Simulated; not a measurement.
**H7O3ScSi2: reading failed and doubtful runs**

5 inputs were typed for H7O3ScSi2. Each is run as it stands; the log then has to tell whether the result can be used.

The runs use an electronic-structure code, Gaussian basis; the settings change from run to run.

### Step 1. The relaxed structure

The geometry comes from an earlier relaxation with PBE0-D4 in a triple-zeta def2 set; it is a stationary point, not always the lowest conformer.

SMILES `[OH][Sc]([O][SiH3])[O][SiH3]`, 13 atoms, charge 0, spin multiplicity 1.

Atoms are counted from 1 here; the program's logs count them from 0.

Bond lengths: O1–Sc2 1.858 Å, O1–H7 0.952 Å, Sc2–O3 1.895 Å, Sc2–O5 1.895 Å, O3–Si4 1.627 Å, Si4–H8 1.489 Å, Si4–H9 1.490 Å, Si4–H10 1.490 Å, O5–Si6 1.627 Å, Si6–H11 1.490 Å, Si6–H12 1.489 Å, Si6–H13 1.490 Å. Angles: Sc2–O1–H7 179.0°, O1–Sc2–O3 120.8°, O1–Sc2–O5 120.7°, O3–Sc2–O5 118.5°, Sc2–O3–Si4 179.6°, O3–Si4–H8 110.6°, O3–Si4–H9 110.8°, O3–Si4–H10 110.4°, H8–Si4–H9 108.3°, H8–Si4–H10 108.3°, H9–Si4–H10 108.3°, Sc2–O5–Si6 179.3°, O5–Si6–H11 110.5°, O5–Si6–H12 110.8°, O5–Si6–H13 110.6°, H11–Si6–H12 108.3°, H11–Si6–H13 108.4°, H12–Si6–H13 108.2°.

### Step 2. Try 1

in.yaml

```yaml
crystal:
  periodic: [false, false, false]
  atoms:
    - {symbol: O, position_ang: [-0.239131, 2.580864, -1.233992]}
    - {symbol: Sc, position_ang: [-0.088238, 0.911954, -0.430611]}
    - {symbol: O, position_ang: [-1.505568, -0.341829, -0.526361]}
    - {symbol: Si, position_ang: [-2.723005, -1.417433, -0.619890]}
    - {symbol: O, position_ang: [1.489687, 0.425092, 0.498799]}
    - {symbol: Si, position_ang: [2.854304, 0.023132, 1.288706]}
    - {symbol: H, position_ang: [-0.330786, 3.431564, -1.651963]}
    - {symbol: H, position_ang: [-2.939664, -2.080157, 0.696156]}
    - {symbol: H, position_ang: [-3.991700, -0.747334, -1.020071]}
    - {symbol: H, position_ang: [-2.410691, -2.468269, -1.628319]}
    - {symbol: H, position_ang: [3.989883, -0.107146, 0.333486]}
    - {symbol: H, position_ang: [2.691426, -1.275403, 1.999564]}
    - {symbol: H, position_ang: [3.203462, 1.064964, 2.294497]}
basis:
  gaussian: {orbitals: aug-cc-pVDZ, fitting: {mean_field: cc-pVTZ-jkfit}}
hamiltonian: {xc: {name: r2SCAN}}
output: {forces: true}
```

On the command line:

```console
$ dft run in.yaml --threads 4 --pin off --events-out ev --progress --plain --max-ram 11315MiB
```

The log of the run:

```text
Functional definition: r2SCAN
  name "r2SCAN"
  cite "Furness, Kaplan, Ning, Perdew & Sun, J. Phys. Chem. Lett. 11, 8208 (2020) doi:10.1021/acs.jpclett.0c02405"
  cite "Furness, Kaplan, Ning, Perdew & Sun, J. Phys. Chem. Lett. 11, 9248 (2020) doi:10.1021/acs.jpclett.0c03077"
  parent r2scan
  parameter k0 = 0.174
  parameter k1 = 0.065
  parameter a1 = 4.9479
  exchange = r2scan_x(k0 = k0, k1 = k1, a1 = a1)
  correlation = r2scan_c
Error: <dir> the basis set cc-pVTZ-JKFIT has no functions for Sc
```

Run time: 0.25 s. Hardware: 4 threads of Arm Neoverse V2, shared host.

What is wrong: The program refused the input. The fitting set named has no entry for an element of this molecule. Cure: leave the fitting key out, or name a set that covers all elements and suits the basis.

### Step 3. Try 2

in.yaml

```yaml
crystal:
  periodic: [false, false, false]
  atoms:
    - {symbol: O, position_ang: [-0.526088, 5.677901, -2.714783]}
    - {symbol: Sc, position_ang: [-0.194123, 2.006299, -0.947343]}
    - {symbol: O, position_ang: [-3.312249, -0.752023, -1.157994]}
    - {symbol: Si, position_ang: [-5.990610, -3.118353, -1.363759]}
    - {symbol: O, position_ang: [3.277312, 0.935202, 1.097357]}
    - {symbol: Si, position_ang: [6.279469, 0.050890, 2.835154]}
    - {symbol: H, position_ang: [-0.727728, 7.549441, -3.634320]}
    - {symbol: H, position_ang: [-6.467260, -4.576345, 1.531543]}
    - {symbol: H, position_ang: [-8.781740, -1.644134, -2.244157]}
    - {symbol: H, position_ang: [-5.303521, -5.430191, -3.582302]}
    - {symbol: H, position_ang: [8.777742, -0.235721, 0.733670]}
    - {symbol: H, position_ang: [5.921137, -2.805886, 4.399041]}
    - {symbol: H, position_ang: [7.047616, 2.342921, 5.047893]}
basis:
  gaussian: {orbitals: def2-mTZVP}
hamiltonian: {xc: {name: LC-wPBE}}
output: {forces: true}
```

The command is unchanged.

The log of the run:

```text
Functional definition: LC-wPBE
  name "LC-wPBE"
  cite "Vydrov & Scuseria, J. Chem. Phys. 125, 234109 (2006) doi:10.1063/1.2409292"
  cite "Heyd & Scuseria, J. Chem. Phys. 120, 7274 (2004) doi:10.1063/1.1668634"
  cite "Ernzerhof & Perdew, J. Chem. Phys. 109, 3313 (1998) doi:10.1063/1.476928"
  cite "Perdew, Burke & Ernzerhof, Phys. Rev. Lett. 77, 3865 (1996) doi:10.1103/PhysRevLett.77.3865"
  parent pbe
  parameter omega = 0.4/bohr
  exchange = pbe_x_sr(omega) + exact_x_lr(omega)
  correlation = pbe_c
1614 factors; their error is unknown
653 factors; integrals over basis functions are off by at most 4.5e-5 eV
mean field evaluation 1: about -42570.5219 eV, gradient 1.5e2 eV
mean field evaluation 2: about -41116.8258 eV, gradient 5.3e2 eV
mean field evaluation 4: about -41628.5777 eV, gradient 4.9e2 eV
mean field evaluation 8: about -42637.0642 eV, gradient 2.2e1 eV
mean field evaluation 16: about -42640.1631 eV, gradient 1.5e0 eV
mean field evaluation 32: about -42640.2108 eV, gradient 2.2e-3 eV
mean field evaluation 64: about -42640.2198 eV, gradient 4.1e-5 eV
mean field evaluation 96: about -42640.2182 eV, gradient 9.7e-2 eV
mean field evaluation 128: about -42639.6883 eV, gradient 8.7e0 eV
mean field -42640.21981649 eV, -1566.9991756771 hartree, gradient 2.3e-9 eV, S^2 0.000000; 6 other end points of the search recorded, 0 dependent functions left out
the calculation of the forces begins
reference -42640.21981651 eV, -1566.9991756778 hartree; 40, 40 occupied and 130, 130 virtual orbitals, 1614 factors
Error: SIGTERM received: run cancelled behind 151 evaluations of the mean field
```

Wall time 91 s (4 threads of Arm Neoverse V2, shared host).

What is wrong: Time ran out. The geometry is stretched to more than twice its size. The shortest distance is 2.09 Å (O1–H7), against 0.95 Å in the relaxed molecule. To mend it, use the relaxed coordinates.

### Step 4. Try 3

in.yaml

```yaml
crystal:
  periodic: [false, false, false]
  atoms:
    - {symbol: O, position_ang: [-0.239131, 2.580864, -1.233992]}
    - {symbol: Sc, position_ang: [-0.088238, 0.911954, -0.430611]}
    - {symbol: O, position_ang: [-1.505568, -0.341829, -0.526361]}
    - {symbol: Si, position_ang: [-2.723005, -1.417433, -0.619890]}
    - {symbol: O, position_ang: [1.489687, 0.425092, 0.498799]}
    - {symbol: Si, position_ang: [2.854304, 0.023132, 1.288706]}
    - {symbol: H, position_ang: [-0.330786, 3.431564, -1.651963]}
    - {symbol: H, position_ang: [-3.991700, -0.747334, -0.970071]}
    - {symbol: H, position_ang: [-3.991700, -0.747334, -1.020071]}
    - {symbol: H, position_ang: [-2.410691, -2.468269, -1.628319]}
    - {symbol: H, position_ang: [3.989883, -0.107146, 0.333486]}
    - {symbol: H, position_ang: [2.691426, -1.275403, 1.999564]}
    - {symbol: H, position_ang: [3.203462, 1.064964, 2.294497]}
basis:
  gaussian: {orbitals: "6-31G*", final_grid: {core_spheres: 20, valence_spheres: 16, degree: 47}}
hamiltonian: {xc: {name: PBE0-DH}}
output: {forces: true}
```

Launched as before.

The log of the run, shortened:

```text
Functional definition: PBE0-DH
  name "PBE0-DH"
  cite "Brémond & Adamo, J. Chem. Phys. 135, 024106 (2011) doi:10.1063/1.3604569"
  cite "Perdew, Burke & Ernzerhof, Phys. Rev. Lett. 77, 3865 (1996) doi:10.1103/PhysRevLett.77.3865"
[...]
1292 factors; integrals over basis functions are off by at most 9.0e-4 eV
[...]
mean field -42440.18412172 eV, -1559.6479994832 hartree, gradient 3.1e-6 eV, S^2 0.000000; 0 other end points of the search recorded, 0 dependent functions left out
18 core orbitals not correlated: weight in the atoms' cores, before any rotation towards them, 1.000 or more for the frozen orbitals, at most 0.000 for the correlated occupied ones
reference -42440.18416071 eV, -1559.6480009162 hartree; 22, 22 occupied and 93, 93 virtual orbitals, 1292 factors
second order -32.66745377 eV of doubles, -0.00000000 eV of singles
[...]
Atom 3 at    -2.723005    -1.417433    -0.619890 Å, force     4.421370    -4.813807     6.424548 eV/Å
Atom 4 at     1.489687     0.425092     0.498799 Å, force    -0.530640     0.157313    -0.348216 eV/Å
Atom 5 at     2.854304     0.023132     1.288706 Å, force     0.206346    -0.085268     0.141283 eV/Å
Atom 6 at    -0.330786     3.431564    -1.651963 Å, force     0.021883     0.060059    -0.012351 eV/Å
Atom 7 at    -3.991700    -0.747334    -0.970071 Å, force    -1.244709     0.156145  5738.908409 eV/Å
Atom 8 at    -3.991700    -0.747334    -1.020071 Å, force    -2.964150     2.815792 -5742.239844 eV/Å
Atom 9 at    -2.410691    -2.468269    -1.628319 Å, force    -0.370931     0.820461    -1.671775 eV/Å
Atom 10 at     3.989883    -0.107146     0.333486 Å, force    -0.001171    -0.002568     0.063207 eV/Å
Atom 11 at     2.691426    -1.275403     1.999564 Å, force     0.056695     0.054930    -0.009957 eV/Å
Atom 12 at     3.203462     1.064964     2.294497 Å, force     0.030501    -0.055549    -0.021639 eV/Å
Dipole moment:    -0.265704     0.693888    -0.678525 e Å
```

Wall time 14 s (4 threads of Arm Neoverse V2, shared host); peak memory 0.53 GiB.

Diagnosis: It ended without an error, which proves nothing about the input. One atom was put on top of another. The shortest distance is 0.05 Å (H8–H9), against 0.95 Å in the relaxed molecule. Its energy is no property of the relaxed molecule. Fix: restore the atom's position.

### Step 5. Try 4

in.yaml

```yaml
crystal:
  periodic: [false, false, false]
  atoms:
    - {symbol: O, position_ang: [-0.239131, 2.580864, -1.233992]}
    - {symbol: Sc, position_ang: [-0.088238, 0.911954, -0.430611]}
    - {symbol: O, position_ang: [-1.505568, -0.341829, -0.526361]}
    - {symbol: Si, position_ang: [-2.723005, -1.417433, -0.619890]}
    - {symbol: O, position_ang: [1.489687, 0.425092, 0.498799]}
    - {symbol: Si, position_ang: [2.854304, 0.023132, 1.288706]}
    - {symbol: H, position_ang: [-0.330786, 3.431564, -1.651963]}
    - {symbol: H, position_ang: [-2.939664, -2.080157, 0.696156]}
    - {symbol: H, position_ang: [-3.991700, -0.747334, -1.020071]}
    - {symbol: H, position_ang: [-2.410691, -2.468269, -1.628319]}
    - {symbol: H, position_ang: [3.989883, -0.107146, 0.333486]}
    - {symbol: H, position_ang: [2.691426, -1.275403, 1.999564]}
    - {symbol: H, position_ang: [3.203462, 1.064964, 2.294497]}
basis:
  gaussian: {orbitals: "6-311G**"}
hamiltonian: {xc: {name: PBE}, dispersion: d3bjatm}
accuracy: high
output: {forces: true}
```

The command is unchanged.

The log of the run:

```text
Error: <dir> can't be read: No such file or directory (os error 2)
```

It took 0.05 s on 4 threads of Arm Neoverse V2, shared host.

What is wrong: Nothing was computed: the input was turned down at the start. Its message: «<dir> can't be read: No such file or directory (os error 2)» No basis of that name is known. Fix: name a listed orbital basis.

### Step 6. Try 5

in.yaml

```yaml
crystal:
  periodic: [false, false, false]
  atoms:
    - {symbol: O, position_ang: [-0.239131, 2.580864, -1.233992]}
    - {symbol: Sc, position_ang: [-0.088238, 0.911954, -0.430611]}
    - {symbol: O, position_ang: [-1.505568, -0.341829, -0.526361]}
    - {symbol: Si, position_ang: [-2.723005, -1.417433, -0.619890]}
    - {symbol: O, position_ang: [1.489687, 0.425092, 0.498799]}
    - {symbol: Si, position_ang: [2.854304, 0.023132, 1.288706]}
    - {symbol: H, position_ang: [-0.330786, 3.431564, -1.651963]}
    - {symbol: H, position_ang: [-2.939664, -2.080157, 0.696156]}
    - {symbol: H, position_ang: [-3.991700, -0.747334, -1.020071]}
    - {symbol: H, position_ang: [-2.410691, -2.468269, -1.628319]}
    - {symbol: H, position_ang: [3.989883, -0.107146, 0.333486]}
    - {symbol: H, position_ang: [2.691426, -1.275403, 1.999564]}
    - {symbol: H, position_ang: [3.203462, 1.064964, 2.294497]}
basis:
  gaussian: {orbitals: def2-SVP}
hamiltonian: {xc: {name: r2SCAN}}
correlation: {method: rpa}
md: {timestep: 0.5 fs, n_steps: 20, ensemble: nvt_nose_hoover, temperature: 500, initial_velocities: maxwell_boltzmann, seed: 881}
```

The command is unchanged.

The log of the run:

```text
Error: forces are implemented only for Hartree–Fock and Kohn–Sham states of molecules, for MP2, coupled cluster and FCI on these and for active spaces without a correction or with SC-NEVPT2: ask for no forces
```

It took 0.05 s on 4 threads of Arm Neoverse V2, shared host.

What is wrong: Refused before any calculation. The last message tells what the program can't do with this input.

### Step 7. How the tries ended

```
try               level      ended                                                               cause    time
  1  r2SCAN/aug-cc-pVDZ    refused  the fitting set named has no entry for an element of this molecule  0.25 s
  2  LC-wPBE/def2-mTZVP    timeout               the geometry is stretched to more than twice its size    91 s
  3      PBE0-DH/6-31G*  converged                                  one atom was put on top of another    14 s
  4        PBE/6-311G**    refused                                      no basis of that name is known  0.05 s
  5        RPA/def2-SVP    refused                                                     see the message  0.05 s
```

3 refused, 1 timeout, 1 converged. A refusal costs next to no computing time. The dangerous case is the input that converges on a wrong geometry, charge, spin, basis or grid: often only a look at the input shows it.
